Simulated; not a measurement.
# NbRh: a listed cell, distorted in several ways, part 2 of 2

A set of self-consistent runs on NbRh under moves of single atoms, further strains and shifts, distortions that keep the symmetry, to map its energy surface near the listed cell.

DFT PBE, scalar-relativistic, plane waves, PAW. The steps go on from the part before.

### Step 6. A change within the space group

The change: strain xx, yy, zz, yz, xz, xy = -5.5, -5.5, +0.5, +0.0, +0.0, +0.0 %.

The input, input.yaml:

```yaml
crystal:
  lattice:
    - [2.68489424, 0.0, 0.0]
    - [0.0, 2.68489424, 0.0]
    - [0.0, 0.0, 3.82697848]
  atoms:
    - { symbol: Nb, position: [0.0, 0.0, 0.0] }
    - { symbol: Rh, position: [0.5, 0.5, 0.5] }
basis:
  ecutwfc: 420
kpoints:
  mp_grid: { grid: [14, 14, 10] }
hamiltonian:
  xc: pbe
scf:
  occupations: { method: gaussian, width: 0.1 }
output:
  forces: true
  stress: true
  eigenvalues: true
  populations: true
```

The run is started by

```sh
$ dft run input.yaml --threads 1 --pin off --max-ram 1331MiB --backend cpu --events-out ev --progress --plain --runs-dir out
```

The program printed:

```text
Warning: RAYON_NUM_THREADS=1 ignored (pool sized by the plan → 1); use --threads N
Engine: dft, x86_64-unknown-linux-gnu
Pseudopotentials: kind: paw
Pseudopotential: Nb, paw, valence charge 13, recommended cutoff 420 eV (normal), Nb.paw
Pseudopotential: Rh, paw, valence charge 17, recommended cutoff 420 eV (normal), Rh.paw
Functional definition: PBE
  parameter kappa = 0.804
  parameter beta = 0.06672455060314922
  exchange = pbe_x(kappa = kappa, mu = beta*pi^2/3)
  correlation = pbe_c(beta = beta)
Crystal: 2 atoms, lattice volume = 27.587 Å³
Basis set: ecut = 420 eV, 537 PW (Γ), exchange–correlation on 36×36×54 points (8 copies of the dense FFT grid, shifted against one another)
Bands: 19, of which v1, the nominal top of the filled ones, is band 15 counted from 1 (14 counted from 0)
Symmetry: 16 space group operations
Space group: P4/mmm (ITA 123), of the structure as read, at distance tolerance 3.0e-5 Å
k-points: 216 of 1960
Non-local potential: Nb, projectors of the file, l = 0: 3, l = 1: 2, l = 2: 2, l = 3: 1
Non-local potential: Rh, projectors of the file, l = 0: 3, l = 1: 2, l = 2: 2, l = 3: 1
PAW form: soft (Blöchl's): semilocal exchange-correlation on the pseudo side does not see the compensation charge
PAW one-centre angular grid: Nb, 590 points (default); XC on 64 Gauss nodes
PAW one-centre angular grid: Rh, 590 points (default); XC on 64 Gauss nodes
Initial density: superposition of atomic densities (neutral atoms: chi_scale 0, normalization atom), corrected by the library's trained network
Initial wavefunctions: pseudopotential atomic-orbital guess
Functional: x = pbe(κ = 0.804, μ = 0.2195149727645171), c = pbe(β = 0.06672455060314922)
SCF iter   1: F=—  HF=-10955.516022 eV  |F-HF|=—  |Δ(HF+E_count)|=         —  Δρ=7.37e-3  dr2=2.08e-2  ethr=1.77e-3  ⟨swp⟩=4.5  Hψ=16628  notcnv=0
preconditioner: auto → none  [metal: Δε(μ)=0.004 eV  Ē_g=14.281 eV  σ=0.100 eV  W_gap=0.02  n_scr=6 (ndim 8)  ℏωp=31.6 eV  f_vac=0.000  D(μ)=1.63/eV (n_scr^D=14)  sad-step TF]
SCF iter   2: F=—  HF=-10955.516028 eV  |F-HF|=—  |Δ(HF+E_count)|=   5.86e-6  Δρ=4.75e-3  dr2=1.07e-2  ethr=6.93e-5  ⟨swp⟩=1.0  Hψ=5832  notcnv=0
SCF iter   3: F=—  HF=-10955.514799 eV  |F-HF|=—  |Δ(HF+E_count)|=   1.23e-3  Δρ=7.48e-4  dr2=1.89e-4  ethr=3.56e-5  ⟨swp⟩=1.3  Hψ=4132  notcnv=0
SCF iter   4: F=—  HF=-10955.514785 eV  |F-HF|=—  |Δ(HF+E_count)|=   1.42e-5  Δρ=2.44e-4  dr2=1.26e-5  ethr=6.31e-7  ⟨swp⟩=2.0  Hψ=5544  notcnv=0
SCF iter   5: F=—  HF=-10955.514743 eV  |F-HF|=—  |Δ(HF+E_count)|=   4.20e-5  Δρ=5.34e-5  dr2=2.72e-7  ethr=4.21e-8  ⟨swp⟩=2.1  Hψ=5824  notcnv=0
SCF iter   6: F=-10955.514743 eV  HF=-10955.514743 eV  |F-HF|=4.37e-10  |Δ(HF+E_count)|=   2.31e-7  Δρ=5.05e-6  dr2=3.27e-9  ethr=3.33e-10  ⟨swp⟩=4.9  Hψ=16556  notcnv=0
SCF 1 converged in 6 iterations: F = -10955.514743 eV  dr2 = 3.27e-9
SCF converged after 6 iterations
Free energy (F): -10955.514743 eV
Harris-Foulkes:  -10955.514743 eV  (|F-HF|=4.37e-10)
Internal energy: -10955.506691 eV  (E = F + TS)
E sigma→0 (E₀):  -10955.510717 eV
Entropy (-TS):   -0.008052 eV (-4.026 meV/atom)
Fermi energy:    23.396460 eV
--- Per-component energies (eV) ---
  E_band       = -69.719410
  E_kinetic    = 980.774248
  E_local      = -2176.215870  (includes V_loc(G=0)·N_el)
  E_nonlocal   = 474.429558
  E_hartree    = 764.624603
  E_xc         = -402.319185
  E_vxc        = -498.112381  (∫ρ·V_xc dr)
  E_paw        = -6660.978268  (= ΣΔE_a)
  E_vpaw       = -379.845009  (= ΣTr[D̂ρ^β])
  E_aug_tail   = 0.000857  (compensation charges beyond the density's cutoff)
  E_ewald      = -3935.822634
  E_smearing   = -0.008052  (= −TS)
  E_closure    = -0.000000  (closes the sum)
  Σ components = -10955.514743   (vs F -10955.514743, Δ=0.00e0)
--- Forces (eV/Å), atoms counted from 1 ---
  atom   1  Nb     0.00000000     0.00000000     0.00000000
  atom   2  Rh     0.00000000     0.00000000     0.00000000
  max |Σ_I F_I| component: 3.18e-29 eV/Å
--- Stress (GPa, compression-positive) ---
       45.479804       0.000000       0.000000
        0.000000      45.479804       0.000000
        0.000000       0.000000      34.200098
  P = ⅓ Tr σ = 41.7199 GPa (417.199 kbar)
--- Band table (eV; the first three rows and the last of 216) ---
  k-point 0: bands = ["-55.1906", "-31.2510", "-23.2279", "-22.8643", "-22.8643", "-7.3690", "-6.5208", "-6.5208", "15.9894", "17.1950", "17.7378", "21.0684", "21.0684", "21.8509", "23.0877", "24.3919", "27.7617", "28.3089", "28.3089"]
  k-point 1: bands = ["-55.1905", "-31.2522", "-23.2248", "-22.8642", "-22.8642", "-7.3820", "-6.5219", "-6.5219", "16.1439", "17.2908", "17.7952", "21.1332", "21.1332", "21.7319", "23.0994", "24.2019", "27.3857", "28.0548", "28.0548"]
  k-point 2: bands = ["-55.1904", "-31.2554", "-23.2167", "-22.8638", "-22.8638", "-7.4161", "-6.5249", "-6.5249", "16.5832", "17.5665", "17.9606", "21.3158", "21.3158", "21.4107", "23.1306", "23.6633", "26.4616", "27.4350", "27.4350"]
  k-point 215: bands = ["-55.1112", "-30.8215", "-23.2261", "-23.2261", "-23.1352", "-7.9157", "-7.9157", "-7.0863", "18.5803", "19.0905", "19.8823", "19.8823", "21.3087", "21.3087", "21.8401", "24.5646", "26.2776", "30.9620", "33.5866"]
--- Löwdin populations: 2 sites ---
  site symbol       q [e]
     0     Nb     13.0032
     1     Rh     16.8525
  spilling = 0.004807 (of n_electrons = 30.000000)
```

It took 5.5 s on 1 thread of an x86-64 CPU, shared host; peak memory 0.43 GiB.

By site:

```csv
atom,Löwdin electrons
Nb1,13.00
Rh2,16.85
```

### Step 7. Changed: xc rpbe, pseudopotentials.kind nc, dispersion d3bjatm

input.yaml: that of step 6 with these lines changed.

```diff
@@ -13,3 +13,5 @@
 hamiltonian:
-  xc: pbe
+  xc: rpbe
+  pseudopotentials: { kind: nc }
+  dispersion: d3bjatm
 scf:
@@ -18,4 +20,3 @@
   forces: true
+  eigenvalues: true
   stress: true
-  eigenvalues: true
-  populations: true
```

The run is started by

```sh
$ dft run input.yaml --threads 1 --pin off --max-ram 1331MiB --backend cpu --events-out ev --progress --plain --runs-dir out
```

The program printed:

```text
Warning: basis.ecutwfc = 420 eV is below the records' recommended 1197.300995 eV, and the density's cutoff is lower with it unless basis.ecutrho_ratio is high enough to keep the records' density cutoff: compare with a run at a higher cutoff
Warning: RAYON_NUM_THREADS=1 ignored (pool sized by the plan → 1); use --threads N
[... 1 set-up line as earlier in the session ...]
Pseudopotentials: kind: nc
Pseudopotential: Nb, nc, valence charge 13, recommended cutoff 1115.666836 eV (normal), Nb.nc.paw
Pseudopotential: Rh, nc, valence charge 17, recommended cutoff 1197.300995 eV (normal), Rh.nc.paw
Functional definition: RPBE
[... 2 set-up lines as earlier in the session ...]
  exchange = rpbe_x(kappa = kappa, mu = beta*pi^2/3)
[... 1 set-up line as earlier in the session ...]
Crystal: 2 atoms, lattice volume = 27.587 Å³
Basis set: ecut = 420 eV, 537 PW (Γ), exchange–correlation on 36×36×54 points (8 copies of the dense FFT grid, shifted against one another)
Bands: 19, of which v1, the nominal top of the filled ones, is band 15 counted from 1 (14 counted from 0)
[... 2 set-up lines as earlier in the session ...]
k-points: 216 of 1960
Non-local potential: Nb, projectors of the file, l = 0: 2, l = 1: 2, l = 2: 2, l = 3: 1
Non-local potential: Rh, projectors of the file, l = 0: 2, l = 1: 2, l = 2: 2
Initial density: superposition of atomic densities (chi_scale 0.1, normalization cell, long waves kept (reshape's long-wave potential 0.00 eV rms))
[... 1 set-up line as earlier in the session ...]
Functional: x = rpbe, c = pbe(β = 0.06672455060314922)
SCF iter   1: F=—  HF=-4991.830010 eV  |F-HF|=—  |Δ(HF+E_count)|=         —  Δρ=3.63e-1  dr2=4.93e1  ethr=3.10e-3  ⟨swp⟩=6.3  Hψ=20508  notcnv=0
preconditioner: auto → none  [metal: Δε(μ)=0.007 eV  Ē_g=6.013 eV  σ=0.100 eV  W_gap=0.04  n_scr=6 (ndim 8)  ℏωp=26.5 eV  f_vac=0.000  D(μ)=1.64/eV (n_scr^D=14)  sad-step TF]
SCF iter   2: F=—  HF=-4985.941993 eV  |F-HF|=—  |Δ(HF+E_count)|=    5.89e0  Δρ=1.31e-1  dr2=5.27e0  ethr=3.10e-3  ⟨swp⟩=4.4  Hψ=12448  notcnv=0  defer=67
SCF iter   3: F=—  HF=-4985.064273 eV  |F-HF|=—  |Δ(HF+E_count)|=   8.78e-1  Δρ=5.15e-2  dr2=2.41e-1  ethr=3.10e-3  ⟨swp⟩=3.1  Hψ=8999  notcnv=0  defer=38
SCF iter   4: F=—  HF=-4985.068225 eV  |F-HF|=—  |Δ(HF+E_count)|=   3.95e-3  Δρ=1.64e-2  dr2=1.61e-2  ethr=8.04e-4  ⟨swp⟩=2.7  Hψ=8264  notcnv=0  defer=41
SCF iter   5: F=—  HF=-4985.076381 eV  |F-HF|=—  |Δ(HF+E_count)|=   8.16e-3  Δρ=4.08e-3  dr2=3.91e-3  ethr=5.36e-5  ⟨swp⟩=2.2  Hψ=5688  notcnv=0  defer=41
SCF iter   6: F=—  HF=-4985.076196 eV  |F-HF|=—  |Δ(HF+E_count)|=   1.85e-4  Δρ=6.80e-4  dr2=4.64e-5  ethr=1.30e-5  ⟨swp⟩=1.9  Hψ=4964  notcnv=0  defer=41
SCF iter   7: F=—  HF=-4985.072015 eV  |F-HF|=—  |Δ(HF+E_count)|=   4.18e-3  Δρ=1.50e-4  dr2=1.70e-6  ethr=1.55e-7  ⟨swp⟩=2.0  Hψ=7021  notcnv=0  defer=41
SCF iter   8: F=—  HF=-4985.072016 eV  |F-HF|=—  |Δ(HF+E_count)|=   1.03e-6  Δρ=3.76e-5  dr2=5.63e-7  ethr=3.33e-10  ⟨swp⟩=9.0  Hψ=23734  notcnv=0
SCF iter   9: F=-4985.072016 eV  HF=-4985.072016 eV  |F-HF|=5.07e-8  |Δ(HF+E_count)|=   3.82e-8  Δρ=1.09e-5  dr2=5.73e-8  ethr=3.33e-10  ⟨swp⟩=3.9  Hψ=16345  notcnv=0
SCF 1 converged in 9 iterations: F = -4985.072016 eV  dr2 = 5.73e-8
SCF converged after 9 iterations
Free energy (F): -4985.072016 eV
Harris-Foulkes:  -4985.072016 eV  (|F-HF|=5.07e-8)
Internal energy: -4985.063916 eV  (E = F + TS)
E sigma→0 (E₀):  -4985.067966 eV
Entropy (-TS):   -0.008100 eV (-4.050 meV/atom)
Fermi energy:    23.941301 eV
--- Per-component energies (eV) ---
  E_band       = -64.655818
  E_kinetic    = 1512.799251
  E_local      = -2823.981946  (includes V_loc(G=0)·N_el)
  E_nonlocal   = 559.720524
  E_hartree    = 688.299515
  E_xc         = -977.034992
  E_vxc        = -689.797021  (∫ρ·V_xc dr)
  E_ewald      = -3935.822634
  E_disp       = -9.043634  (pairwise vdW)
  E_smearing   = -0.008100  (= −TS)
  E_closure    = -0.000000  (closes the sum)
  Σ components = -4985.072016   (vs F -4985.072016, Δ=0.00e0)
--- Forces (eV/Å), atoms counted from 1 ---
  atom   1  Nb     0.00000000    -0.00000000     0.00000000
  atom   2  Rh     0.00000000     0.00000000     0.00000000
  max |Σ_I F_I| component: 2.05e-29 eV/Å
--- Stress (GPa, compression-positive) ---
       -4.090630       0.000000       0.000000
        0.000000      -4.090630       0.000000
        0.000000       0.000000     -18.117960
  P = ⅓ Tr σ = -8.7664 GPa (-87.664 kbar)
--- Band table (eV; the first three rows and the last of 216) ---
  k-point 0: bands = ["-54.8377", "-30.4717", "-24.7598", "-24.4388", "-24.4388", "-6.5755", "-5.7193", "-5.7193", "16.7382", "17.6926", "18.1854", "21.6627", "21.6627", "22.3597", "23.6634", "24.8787", "28.2199", "29.0794", "29.0794"]
  k-point 1: bands = ["-54.7880", "-30.4568", "-24.7565", "-24.4387", "-24.4387", "-6.5813", "-5.7144", "-5.7144", "16.9259", "17.7950", "18.2431", "21.7468", "21.7468", "22.2422", "23.7702", "24.7929", "27.8759", "28.7641", "28.7641"]
  k-point 2: bands = ["-54.9068", "-30.5148", "-24.7480", "-24.4388", "-24.4388", "-6.6293", "-5.7411", "-5.7411", "17.3489", "18.0789", "18.3512", "21.8785", "21.8785", "21.9212", "23.7383", "24.2440", "26.9840", "28.0136", "28.0136"]
  k-point 215: bands = ["-54.6883", "-30.0205", "-24.7627", "-24.7627", "-24.6794", "-7.1222", "-7.1222", "-6.2751", "18.9700", "19.5695", "20.4015", "20.4015", "21.7368", "21.7368", "22.5060", "25.6302", "26.8552", "31.5290", "34.7149"]
```

Run time: 6.2 s. Hardware: 1 thread of an x86-64 CPU, shared host; peak memory 0.34 GiB.

```csv
run,ending,energy change,pressure (GPa),gap (eV),force (eV/Å),cycles,time
step 6,converged,-,41.7,0.00,0.00,6,5.5 s
variant,converged,not comparable,-8.8,0.00,0.00,9,6.2 s
```

Total energies don't compare across a change of functional and potentials; the pressure goes from 41.7 to -8.8 GPa. The dispersion term changed too. The cutoff is far under what these potentials recommend, so these values carry a basis error that can be large.

### Step 8. A distortion of lower symmetry

Against the listed cell: strain xx, yy, zz, yz, xz, xy = -5.1, -5.1, +3.9, +0.0, +0.0, +0.0 %; atoms moved by 0.15 Å root mean square, at most 0.15 Å.

The input, input.yaml:

```yaml
crystal:
  lattice:
    - [2.69768324, 0.0, 0.0]
    - [0.0, 2.69768324, 0.0]
    - [0.0, 0.0, 3.95838898]
  atoms:
    - { symbol: Nb, position: [0.0, 0.0, -0.0393804148] }
    - { symbol: Rh, position: [0.5, 0.5, 0.5393804148] }
basis:
  ecutwfc: 420
kpoints:
  mp_grid: { grid: [14, 14, 10] }
hamiltonian:
  xc: pbe
scf:
  occupations: { method: gaussian, width: 0.1 }
output:
  forces: true
  stress: true
  eigenvalues: true
```

The run is started by

```sh
$ dft run input.yaml --threads 1 --pin off --max-ram 1331MiB --backend cpu --events-out ev --progress --plain --runs-dir out
```

The program printed:

```text
Warning: RAYON_NUM_THREADS=1 ignored (pool sized by the plan → 1); use --threads N
[... 9 set-up lines as earlier in the session ...]
Crystal: 2 atoms, lattice volume = 28.807 Å³
Basis set: ecut = 420 eV, 553 PW (Γ), exchange–correlation on 40×40×54 points (8 copies of the dense FFT grid, shifted against one another)
Bands: 19, of which v1, the nominal top of the filled ones, is band 15 counted from 1 (14 counted from 0)
[... 2 set-up lines as earlier in the session ...]
k-points: 216 of 1960 (time reversal used)
[... 8 set-up lines as earlier in the session ...]
SCF iter   1: F=—  HF=-10955.139932 eV  |F-HF|=—  |Δ(HF+E_count)|=         —  Δρ=9.70e-3  dr2=4.21e-2  ethr=1.77e-3  ⟨swp⟩=4.8  Hψ=17105  notcnv=0
preconditioner: auto → none  [metal: Δε(μ)=0.006 eV  Ē_g=5.914 eV  σ=0.100 eV  W_gap=0.04  n_scr=6 (ndim 8)  ℏωp=25.9 eV  f_vac=0.000  D(μ)=1.94/eV (n_scr^D=20)  sad-step TF]
SCF iter   2: F=—  HF=-10955.138689 eV  |F-HF|=—  |Δ(HF+E_count)|=   1.24e-3  Δρ=6.41e-3  dr2=2.14e-2  ethr=1.40e-4  ⟨swp⟩=1.0  Hψ=5832  notcnv=0
SCF iter   3: F=—  HF=-10955.136429 eV  |F-HF|=—  |Δ(HF+E_count)|=   2.26e-3  Δρ=1.35e-3  dr2=7.72e-4  ethr=7.12e-5  ⟨swp⟩=1.2  Hψ=4100  notcnv=0
SCF iter   4: F=—  HF=-10955.136283 eV  |F-HF|=—  |Δ(HF+E_count)|=   1.45e-4  Δρ=5.06e-4  dr2=1.04e-4  ethr=2.57e-6  ⟨swp⟩=2.0  Hψ=5872  notcnv=0
SCF iter   5: F=—  HF=-10955.136265 eV  |F-HF|=—  |Δ(HF+E_count)|=   1.89e-5  Δρ=1.74e-4  dr2=4.87e-6  ethr=3.47e-7  ⟨swp⟩=2.0  Hψ=5584  notcnv=0
SCF iter   6: F=—  HF=-10955.136283 eV  |F-HF|=—  |Δ(HF+E_count)|=   1.86e-5  Δρ=4.51e-5  dr2=3.77e-7  ethr=1.62e-8  ⟨swp⟩=2.1  Hψ=5688  notcnv=0
SCF iter   7: F=-10955.136283 eV  HF=-10955.136283 eV  |F-HF|=8.99e-10  |Δ(HF+E_count)|=   3.68e-8  Δρ=7.98e-6  dr2=7.19e-9  ethr=3.33e-10  ⟨swp⟩=4.9  Hψ=15489  notcnv=0
SCF 1 converged in 7 iterations: F = -10955.136283 eV  dr2 = 7.19e-9
SCF converged after 7 iterations
Free energy (F): -10955.136283 eV
Harris-Foulkes:  -10955.136283 eV  (|F-HF|=8.99e-10)
Internal energy: -10955.126031 eV  (E = F + TS)
E sigma→0 (E₀):  -10955.131157 eV
Entropy (-TS):   -0.010252 eV (-5.126 meV/atom)
Fermi energy:    22.279999 eV
--- Per-component energies (eV) ---
  E_band       = -103.594486
  E_kinetic    = 980.170877
  E_local      = -2351.470915  (includes V_loc(G=0)·N_el)
  E_nonlocal   = 475.259520
  E_hartree    = 835.023372
  E_xc         = -401.737035
  E_vxc        = -497.321786  (∫ρ·V_xc dr)
  E_paw        = -6661.271842  (= ΣΔE_a)
  E_vpaw       = -380.279929  (= ΣTr[D̂ρ^β])
  E_aug_tail   = 0.000880  (compensation charges beyond the density's cutoff)
  E_ewald      = -3831.100888
  E_smearing   = -0.010252  (= −TS)
  E_closure    = 0.000000  (closes the sum)
  Σ components = -10955.136283   (vs F -10955.136283, Δ=0.00e0)
--- Forces (eV/Å), atoms counted from 1 ---
  atom   1  Nb     0.00000000     0.00000000     3.71472698
  atom   2  Rh    -0.00000000     0.00000000    -3.71474122
  max |Σ_I F_I| component: 1.42e-5 eV/Å
--- Stress (GPa, compression-positive) ---
       45.339306       0.000000      -0.000000
        0.000000      45.339306       0.000000
       -0.000000       0.000000      24.446031
  P = ⅓ Tr σ = 38.3749 GPa (383.749 kbar)
--- Band table (eV; the first three rows and the last of 216) ---
  k-point 0: bands = ["-56.3121", "-32.4397", "-24.3100", "-24.0179", "-24.0179", "-8.5570", "-7.7483", "-7.7483", "15.1019", "16.2488", "16.5170", "20.0478", "20.0478", "20.7703", "21.7860", "22.6046", "26.8196", "26.8196", "27.0603"]
  k-point 1: bands = ["-56.3121", "-32.4404", "-24.3081", "-24.0178", "-24.0178", "-8.5657", "-7.7490", "-7.7490", "15.2407", "16.3211", "16.5552", "20.0972", "20.0972", "20.6866", "21.7934", "22.4217", "26.6327", "26.6327", "26.6956"]
  k-point 2: bands = ["-56.3121", "-32.4423", "-24.3030", "-24.0176", "-24.0176", "-8.5884", "-7.7509", "-7.7509", "15.6374", "16.5272", "16.6616", "20.2345", "20.2345", "20.4641", "21.8132", "21.8972", "25.8462", "26.1682", "26.1682"]
  k-point 215: bands = ["-56.2367", "-32.0253", "-24.3685", "-24.3685", "-24.2336", "-9.0853", "-9.0853", "-8.2721", "17.4556", "17.7352", "18.4830", "18.4830", "20.7758", "20.7758", "21.1647", "23.3299", "25.2272", "29.6186", "31.8502"]
```

Wall time 7.8 s (1 thread of an x86-64 CPU, shared host); peak memory 0.47 GiB.

### Step 9. All points side by side

The summary covers parts 1 to 2.

| step | case | energy (meV/atom) | pressure (GPa) | largest force (eV/Å) | gap on the mesh (eV) |
| --- | --- | --- | --- | --- | --- |
| 2 | a change within the space group | +0.0 | 24.4 | 0.00 | 0.00 |
| 5 | one atom moved | -81.3* | 7.8 | 0.43 | 0.00 |
| 6 | a change within the space group | +156.5* | 41.7 | 0.00 | 0.00 |
| 8 | a distortion of lower symmetry | +346.3* | 38.4 | 3.71 | 0.00 |

Energies are counted from step 2, with the smearing taken to zero; a star marks another k mesh, which can shift energies by itself, so starred rows don't rank against the others. A gap of 0.00 means none on the mesh at this level.

Among the distorted cells of the listed formula and level the largest force, 3.71 eV/Å, comes in step 8, shared by 2 atoms. The pressure is 41.7 GPa in the smallest cell and 7.8 GPa in the largest; between them shape and moved atoms count too. The distorted cells of the listed formula and level show no gap on the mesh.
